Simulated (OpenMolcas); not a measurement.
# Pd⁵⁺ among point charges: CASSCF and CASPT2 levels and susceptibility

Aim: the splitting of the states of Pd⁵⁺ in the field of 6 point charges, its lowest levels with spin-orbit coupling and its magnetic susceptibility.

The numbers are computed with OpenMolcas 26.06 (state-averaged CASSCF and CASPT2, spin-orbit coupling by RASSI with atomic mean-field integrals), except any that are marked as measured or tabulated.

## (1) The atom as given

* Species: Pd⁵⁺ (palladium, Z = 46, 41 electrons)
* Basis: ANO-RCC-VDZP [6s5p3d1f], 43 functions
* Scalar Hamiltonian: DKH2, point nucleus
* Inactive shells: 1s 2s 2p 3s 3p 3d 4s 4p
* Active space: 5 electrons in 5 orbitals (4d)
* Some configurations of this space: 4d⁵
* Orbitals: optimised for each spin and parity, averaged over all roots

The outer shells:

4d5
```
4d [↑ ][↑ ][↑ ][↑ ][↑ ]
```

The ion sits among 6 point charges of -1.7 e arranged as a trigonal prism (D3h), 1.76 Å from the ion, with a polar angle of 56.0° against the regular 49.1°.

Each step is its own input file, run in one work folder so that later steps find the files of earlier ones. Labels, J, g values, rates, χT and fits are worked out afterwards by a script from the matrices that RASSI stores.

## (2) GATEWAY and SEWARD: basis and integrals

Input file a.inp:

```
&GATEWAY
Coord
1

Pd 0.0 0.0 0.0
Basis=ANO-RCC-VDZP
Group=NoSym
NoMove
AngMom=0.0 0.0 0.0
AMFI
XField
6 Angstrom 0
1.458659 0.000000 0.984842 -1.700000
-0.729330 1.263236 0.984842 -1.700000
-0.729330 -1.263236 0.984842 -1.700000
1.458659 0.000000 -0.984842 -1.700000
-0.729330 1.263236 -0.984842 -1.700000
-0.729330 -1.263236 -0.984842 -1.700000
&SEWARD
```

The log of the run:

```text
Basis set label: PD.ANO-RCC...6S5P3D1F.

      Electronic valence basis set:
      ------------------
      Associated Effective Charge  46.000000 au
      Associated Actual Charge     46.000000 au
      Nuclear Model: Point charge

      Shell  nPrim  nBasis  Cartesian Spherical Contaminant
         s      21       6        X
         p      18       5        X
         d      13       3                 X
         f       6       1                 X
                  Relativistic Douglas-Kroll-Hess integrals:
                    - DKH order of Hamiltonian: 2
                    - DKH order of Properties : 0
                  Atomic mean-field integrals
```

## (3) CASSCF: sextets, 1 root

Input file a.inp:

```
&RASSCF
FileOrb=start.orb
Symmetry=1
Spin=6
nActEl=5 0 0
Inactive=18
Ras2=5
CIRoot=1 1 1
SDav=1
CIMx=300
Iter=120 100
PrWF=0.3
OrbListing=Nothing
MaxOrb=0
>>> COPY $Project.JobIph JOB001
```

start.orb holds the contracted functions of the basis, ordered by shell, or the orbitals of the step before.

The log of the run:

```text
Wave function specifications:
      -----------------------------

      Number of closed shell electrons          36
      Number of electrons in active shells       5
      Max number of holes in RAS1 space          0
      Max nr of electrons in RAS3 space          0
      Number of inactive orbitals               18
      Number of active orbitals                  5
      Number of secondary orbitals              20
      Spin quantum number                      2.5
      State symmetry                             1
Orbital specifications:
      -----------------------

      Symmetry species                           1
                                                 a
      Frozen orbitals                            0
      Inactive orbitals                         18
      Active orbitals                            5
      RAS1 orbitals                              0
      RAS2 orbitals                              5
      RAS3 orbitals                              0
      Secondary orbitals                        20
      Deleted orbitals                           0
      Number of basis functions                 43
      Number of CSFs                             1
      Number of root(s) required                 1
      Iter CI   SX   CI       RASSCF       Energy    max ROT     max BLB   max BLB  Level Ln srch  Step   QN
          iter iter root      energy       change     param      element    value   shift minimum  type update
 Nr of preliminary CI iterations:   1
      Total energies have been shifted. Add                -5000.00 au
        1   1    8    1   -50.21038815    0.00E+00   2.48E-01*  16  26 1  7.47E-01*  0.00   0.00    SX    NO
        2   1    9    1   -51.23621494   -1.03E+00*  4.36E-02   18  31 1  1.84E-01*  0.00   0.00    SX    NO
        3   1    8    1   -51.26582824   -2.96E-02*  2.02E-03   18  31 1  2.38E-02*  0.00   0.00    SX    NO
        4   1    8    1   -51.26606450   -2.36E-04*  1.11E-03   21  34 1  1.64E-03*  0.00   0.00    SX    NO
        5   1    7    1   -51.26607189   -7.39E-06*  3.71E-04   18  31 1  8.42E-04*  0.00   0.79    QN   YES
        6   1    5    1   -51.26607265   -7.62E-07*  1.86E-04   21  25 1  7.33E-05   0.00   0.99    QN   YES
        7   1    5    1   -51.26607266   -9.55E-09   7.44E-05   21  25 1 -5.11E-05   0.00   0.61    QN   YES
      Convergence after  7 iterations
        8   1    5    1   -51.26607267   -7.75E-09   7.44E-05   17  19 1 -6.72E-06   0.00   0.61    QN   YES
      Natural orbitals and occupation numbers for root  1
      sym 1:   1.000000   1.000000   1.000000   1.000000   1.000000
::    RASSCF root number  1 Total energy:  -5051.26607267
```

## (4) Reference wave functions, quartets, 24 roots

Input file a.inp:

```
&RASSCF
FileOrb=start.orb
Symmetry=1
Spin=4
nActEl=5 0 0
Inactive=18
Ras2=5
CIRoot=24 24 1
SDav=24
CIMx=300
Iter=120 100
PrWF=0.3
OrbListing=Nothing
MaxOrb=0
>>> COPY $Project.JobIph JOB002
```

The log of the run, cut to the lines that bear on the results:

```text
[...]
      Number of active orbitals                  5
[...]
      Spin quantum number                      1.5
[...]
      Active orbitals                            5
[...]
      Number of CSFs                            24
      Number of root(s) required                24
[...]
      Convergence after  7 iterations
[...]
      Natural orbitals and occupation numbers for root  1
      sym 1:   1.058309   0.235210   1.766923   0.941691   0.997867
      Natural orbitals and occupation numbers for root  2
      sym 1:   1.058309   0.235211   1.766922   0.941691   0.997867
      Natural orbitals and occupation numbers for root  3
      sym 1:   0.823623   0.999999   1.176483   0.999894   1.000001
::    RASSCF root number  1 Total energy:  -5051.12716578
::    RASSCF root number  2 Total energy:  -5051.12716575
::    RASSCF root number  3 Total energy:  -5051.11705296
[...]
::    RASSCF root number 21 Total energy:  -5051.01359938
::    RASSCF root number 22 Total energy:  -5051.01359938
::    RASSCF root number 23 Total energy:  -5051.01295615
::    RASSCF root number 24 Total energy:  -5051.01295613
```

## (5) Reference wave functions, doublets, 75 roots

Input file a.inp:

```
&RASSCF
FileOrb=start.orb
Symmetry=1
Spin=2
nActEl=5 0 0
Inactive=18
Ras2=5
CIRoot=75 75 1
SDav=75
CIMx=300
Iter=120 100
PrWF=0.3
OrbListing=Nothing
MaxOrb=0
>>> COPY $Project.JobIph JOB003
```

The log of the run, cut to the lines that bear on the results:

```text
[...]
      Number of active orbitals                  5
[...]
      Spin quantum number                      0.5
[...]
      Active orbitals                            5
[...]
      Number of CSFs                            75
      Number of root(s) required                75
[...]
      Convergence after  7 iterations
[...]
      Natural orbitals and occupation numbers for root  1
      sym 1:   0.998232   0.650501   1.699009   1.001770   0.650487
      Natural orbitals and occupation numbers for root  2
      sym 1:   1.001769   0.650492   1.699009   0.998232   0.650497
      Natural orbitals and occupation numbers for root  3
      sym 1:   0.952262   0.481344   1.666748   1.419120   0.480526
::    RASSCF root number  1 Total energy:  -5051.06023856
::    RASSCF root number  2 Total energy:  -5051.06023856
::    RASSCF root number  3 Total energy:  -5051.06023765
[...]
::    RASSCF root number 27 Total energy:  -5051.00887762
::    RASSCF root number 28 Total energy:  -5051.00369878
::    RASSCF root number 29 Total energy:  -5051.00078991
::    RASSCF root number 30 Total energy:  -5051.00071546
```

## (6) RASSI: spin-orbit coupling between the states

Input file a.inp:

```
&RASSI
NrOfJobIphs=3 1 24 75
1
1 2 3 4 5 6 7 8 9 10 11 12 13 14 15 16 17 18 19 20 21 22 23 24
1 2 3 4 5 6 7 8 9 10 11 12 13 14 15 16 17 18 19 20 21 22 23 24 25 26 27
28 29 30 31 32 33 34 35 36 37 38 39 40 41 42 43 44 45 46 47 48 49 50 51
52 53 54 55 56 57 58 59 60 61 62 63 64 65 66 67 68 69 70 71 72 73 74 75
IphNames
JOB001
JOB002
JOB003
EJob
SpinOrbit
DIPRint=1.0
SOCoupling=1000.0
Subsets=2
Property=9
'ANGMOM' 1 'ANGMOM' 2 'ANGMOM' 3 'MLTPL  1' 1 'MLTPL  1' 2 'MLTPL  1' 3
'AMFI' 1 'AMFI' 2 'AMFI' 3
SOProperty=3
'ANGMOM' 1 'ANGMOM' 2 'ANGMOM' 3
```

The log of the run, cut to the lines that bear on the results:

```text
SPIN-FREE ENERGIES:
  (Shifted by EMIN (a.u.) =      -5051.2660726672)
 SF State       Relative EMIN(au)   Rel lowest level(eV)    D:o, cm**(-1)      L_eff
     1             0.0000000000        0.0000000000              0.0000         0.0
     2             0.1389068921        3.7798490932          30486.5389         3.5
     3             0.1389069216        3.7798498950          30486.5454         3.5
     4             0.1490197026        4.0550326861          32706.0443         4.0
     5             0.1490197040        4.0550327229          32706.0446         4.0
     6             0.1500406724        4.0828146892          32930.1213         4.0
     7             0.1503016215        4.0899154763          32987.3930         4.0
     8             0.1503016215        4.0899154763          32987.3930         4.0
     9             0.1503297468        4.0906808038          32993.5658         4.0
    10             0.1503592202        4.0914828165          33000.0344         4.0
[...]
Eigenvalues of complex Hamiltonian:
   -----------------------------------
  (Shifted by EMIN (a.u.) =      -5051.2660726672)
 SO State       Relative EMIN(au)   Rel lowest level(eV)    D:o, cm**(-1)     J-value
     1            -0.0024992640        0.0000000000              0.0000         1.2
     2            -0.0024992640        0.0000000000              0.0000         1.2
     3            -0.0024824361        0.0004579092              3.6933         2.1
     4            -0.0024824361        0.0004579092              3.6933         2.1
     5            -0.0024751965        0.0006549101              5.2822         2.5
     6            -0.0024751965        0.0006549101              5.2822         2.5
     7             0.1330814317        3.6893386777          29756.5232         3.2
     8             0.1330814317        3.6893386777          29756.5232         3.2
     9             0.1351414931        3.7453958039          30208.6544         3.5
    10             0.1351414931        3.7453958039          30208.6544         3.5
    11             0.1358131635        3.7636728856          30356.0690         3.6
[...]
```

Time for these steps: 17 s (1 thread, shared host).

Spin-free states, with their symmetry labels:

```
  state  degeneracy  E (cm-1)  free-ion L (%)
    6A1           1         0         S (100)
     4E           2     30487          G (77)
     4E           2     32706          G (98)
    4A1           1     32930         G (100)
     4E           2     32987         G (100)
    4A2           1     32994         G (100)
    4A1           1     33000         G (100)
    4A2           1     38633         P (100)
     4E           2     39992          D (96)
     4E           2     40038          D (67)
    4A1           1     40493         D (100)
     4E           2     41023          P (56)
doublet           4     45175          I (82)
    2A1           1     45864          I (86)
    2A2           1     45893          I (86)
     2E           2     46327          I (89)
     2E           2     47141          I (99)
    2A1           1     47235          I (99)
doublet           2     47462         I (100)
     2E           2     50209          D (56)
     2E           2     52221          D (73)
    2A1           1     53861         D (100)
    2A1           1     54595          F (68)
    2A2           1     54623          F (99)
```

With spin-orbit coupling:

```csv
E (cm-1),Degeneracy,Label,2S+1,g
0.0,2,E1/2,6,0.00 0.00 9.98
3.7,2,E3/2,6,0.00 0.00 5.99
5.3,2,E1/2,6,2.00 5.99 5.99
29757,2,E1/2,4,0.47 0.81 0.81
30209,2,E1/2,4,1.64 1.64 3.44
30356,2,E3/2,4,0.00 0.00 3.96
30589,2,E1/2,4,0.00 0.00 7.77
32219,2,E1/2,4,0.34 0.34 1.72
32352,2,E1/2,4,0.05 0.05 2.77
32442,2,E3/2,4,0.00 0.00 2.30
32756,2,E1/2,4,1.49 1.49 6.79
32778,2,E1/2,4,1.81 1.81 5.19
32833,2,E3/2,4,0.00 0.00 0.22
32864,2,E1/2,4,1.82 4.26 4.26
32941,2,E1/2,4,0.31 0.31 8.19
32977,2,E3/2,4,0.00 0.00 11.94
33017,2,E1/2,4,0.00 0.00 13.93
33021,2,E3/2,4,0.00 0.00 5.54
33122,2,E3/2,4,0.00 0.00 9.97
33208,2,E1/2,4,0.12 0.12 3.70
33425,2,E1/2,4,0.06 0.06 8.39
36287,2,E3/2,4,0.00 0.00 5.39
36363,2,E1/2,4,1.93 4.04 4.04
37952,2,E1/2,4,0.69 2.68 2.68
```

The table of states holds 24 of 65 computed; the rest, higher up, is left out. Labels of spin-orbit levels are those of the rotation subgroup (D3 for D3h). Principal g values are given for doublets only; a zero marks a field direction without first-order Zeeman splitting.

Powder χT (cm³ K/mol): 3.92 at 2 K, 4.26 at 5 K, 4.33 at 10 K, 4.35 at 20 K, 4.36 at 50 K, 4.36 at 100 K, 4.36 at 150 K, 4.36 at 200 K, 4.36 at 250 K, 4.36 at 300 K.

Orbitals of the lowest block (energies include the constant potential of the surroundings):

```
shell     space  energy (hartree)  mean occupation  ⟨r²⟩ (bohr²)
   1s  inactive         -898.8950            2.000       0.00133
   2s  inactive         -134.2374            2.000        0.0224
   2p  inactive         -120.1701            6.000        0.0177
   3s  inactive          -25.4079            2.000         0.163
   3p  inactive          -20.6519            6.000         0.165
   3d  inactive          -13.0725           10.000         0.151
   4s  inactive           -3.5769            2.000          1.02
   4p  inactive           -2.0711            6.000          1.15
   4d      RAS2                              5.000          1.69
```

(Part 1 of 2 ends here.)

Time and hardware: of two timed runs behind this, the shorter needed 5.9 s of wall time and the longer 17 s, on one thread (processor not recorded).
